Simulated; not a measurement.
Molecular dynamics of Mg8O9

input.yaml

```yaml
crystal:
  lattice:
    - [0.0, 3.924, 3.924]
    - [3.924, 0.0, 3.924]
    - [3.924, 3.924, 0.0]
  atoms:
    - { symbol: Mg, position: [-0.02543362, 0.01754107, 0.03968129] }
    - { symbol: O, position: [0.24212901, 0.24250757, 0.27200901] }
    - { symbol: Mg, position: [0.00410384, -0.01950971, 0.53405019] }
    - { symbol: O, position: [0.24211059, 0.24238752, 0.77214832] }
    - { symbol: Mg, position: [-0.02533017, 0.46743622, 0.03950801] }
    - { symbol: O, position: [0.24206813, 0.74243301, 0.27208193] }
    - { symbol: Mg, position: [-0.01284573, 0.49742925, 0.5170382] }
    - { symbol: O, position: [0.3638621, 0.74238261, 0.65069664] }
    - { symbol: Mg, position: [0.4971654, -0.01254877, 0.02697529] }
    - { symbol: O, position: [0.74221331, 0.24231908, 0.27243305] }
    - { symbol: Mg, position: [0.50942741, 0.0176006, 0.50468549] }
    - { symbol: O, position: [0.74216345, 0.24248291, 0.77200599] }
    - { symbol: Mg, position: [0.4805031, 0.50411324, 0.01033089] }
    - { symbol: O, position: [0.7419244, 0.74245841, 0.27214277] }
    - { symbol: Mg, position: [0.50923948, 0.46748862, 0.50486221] }
    - { symbol: O, position: [0.7422119, 0.74244364, 0.77190874] }
    - { symbol: O, position: [0.12035329, 0.74248974, -0.10607982] }
magnetization:
  spin_polarized: true
basis:
  ecutwfc: 420.0
kpoints:
  mp_grid: { grid: [2, 2, 2] }
hamiltonian:
  xc: pbe
  pseudopotentials: { kind: paw, paw: { folder: soft_1 } }
scf:
  occupations: { method: fermi_dirac, width: 0.05 }
  lower_state_search: "off"
md:
  timestep: 1.5
  n_steps: 270
  ensemble: nvt_langevin
  temperature: 1200.0
  initial_velocities: maxwell_boltzmann
  seed: 955132
  friction: 0.02
```

Run as:

```bash
$ dft run input.yaml --threads 1 --pin off --max-ram 3072MiB --backend cpu --events-out ev --progress --plain --runs-dir out
```

It starts from a relaxed structure.

Output, in part (step lines):

```
md step     0: t =     0.00 fs  T =  1129.4 K  F+E_penalty+E_count = -20505.36455704 eV  E_kin = 2.481792 eV  (9 SCF iters)
md step     1: t =     1.50 fs  T =  1183.5 K  F+E_penalty+E_count = -20505.28440882 eV  E_kin = 2.600567 eV  (7 SCF iters)
md step     2: t =     3.00 fs  T =  1066.4 K  F+E_penalty+E_count = -20505.05346946 eV  E_kin = 2.343390 eV  (7 SCF iters)
md step     3: t =     4.50 fs  T =   898.1 K  F+E_penalty+E_count = -20504.70599099 eV  E_kin = 1.973442 eV  (7 SCF iters)
md step     4: t =     6.00 fs  T =   832.6 K  F+E_penalty+E_count = -20504.27517292 eV  E_kin = 1.829622 eV  (7 SCF iters)
md step     5: t =     7.50 fs  T =   626.2 K  F+E_penalty+E_count = -20503.85879260 eV  E_kin = 1.375934 eV  (6 SCF iters)
md step     6: t =     9.00 fs  T =   517.8 K  F+E_penalty+E_count = -20503.57853005 eV  E_kin = 1.137776 eV  (7 SCF iters)
md step     7: t =    10.50 fs  T =   552.9 K  F+E_penalty+E_count = -20503.40816061 eV  E_kin = 1.214972 eV  (7 SCF iters)
[... lines left out ...]
md step   269: t =   403.50 fs  T =   866.9 K  F+E_penalty+E_count = -20502.91360983 eV  E_kin = 1.904913 eV  (7 SCF iters)
md step   270: t =   405.00 fs  T =   863.5 K  F+E_penalty+E_count = -20502.74178289 eV  E_kin = 1.897577 eV  (6 SCF iters)
```

The steps, from the saved trajectory:

```tsv
time (fs)	T (K)	potential energy less start (eV)
0	1129	0.000
13.5	466	2.068
27	718	1.947
40.5	754	2.381
54	1060	1.630
67.5	918	1.951
81	784	2.307
94.5	990	2.251
108	1024	1.906
121.5	1203	2.260
135	1151	2.385
148.5	1214	2.594
162	1016	2.989
175.5	1152	2.947
189	1376	2.422
202.5	1074	2.421
216	1264	2.174
229.5	1468	2.137
243	1034	2.889
256.5	1624	1.913
270	1281	2.631
283.5	986	3.305
297	1564	1.831
310.5	940	2.668
324	1429	2.649
337.5	1397	3.726
351	1619	3.126
364.5	1392	1.951
378	1266	2.480
391.5	1164	2.193
405	864	2.623
```

The run went to its last step. A run of 0.41 ps of so small a system gives no equilibrium averages. Limits of this set-up: coarse k mesh, a small cell, in which the defect meets its images.

Mean squared displacements from the first frame to the last, about the centre of mass: Mg 0.02 Å², O 0.03 Å².

Last frame:

```xyz
17
Lattice="0.0000 3.9240 3.9240 3.9240 0.0000 3.9240 3.9240 3.9240 0.0000" Properties=species:S:1:pos:R:3
Mg 0.108 0.488 0.494
O 1.949 2.471 2.455
Mg 2.030 2.574 0.592
O 3.756 4.643 2.369
Mg 1.746 0.514 2.180
O 3.998 2.536 4.431
Mg 3.945 2.425 2.449
O 5.576 4.459 4.734
Mg -0.119 2.464 2.515
O 1.960 4.589 4.303
Mg 1.935 4.520 2.494
O 4.074 6.492 4.495
Mg 2.042 2.372 4.404
O 3.953 4.313 6.330
Mg 3.877 4.446 4.237
O 5.866 6.471 6.310
O 2.454 0.615 3.750
```

Run time: 20 min on 1 thread of Arm Neoverse V1 (shared host), peak memory 0.42 GiB.
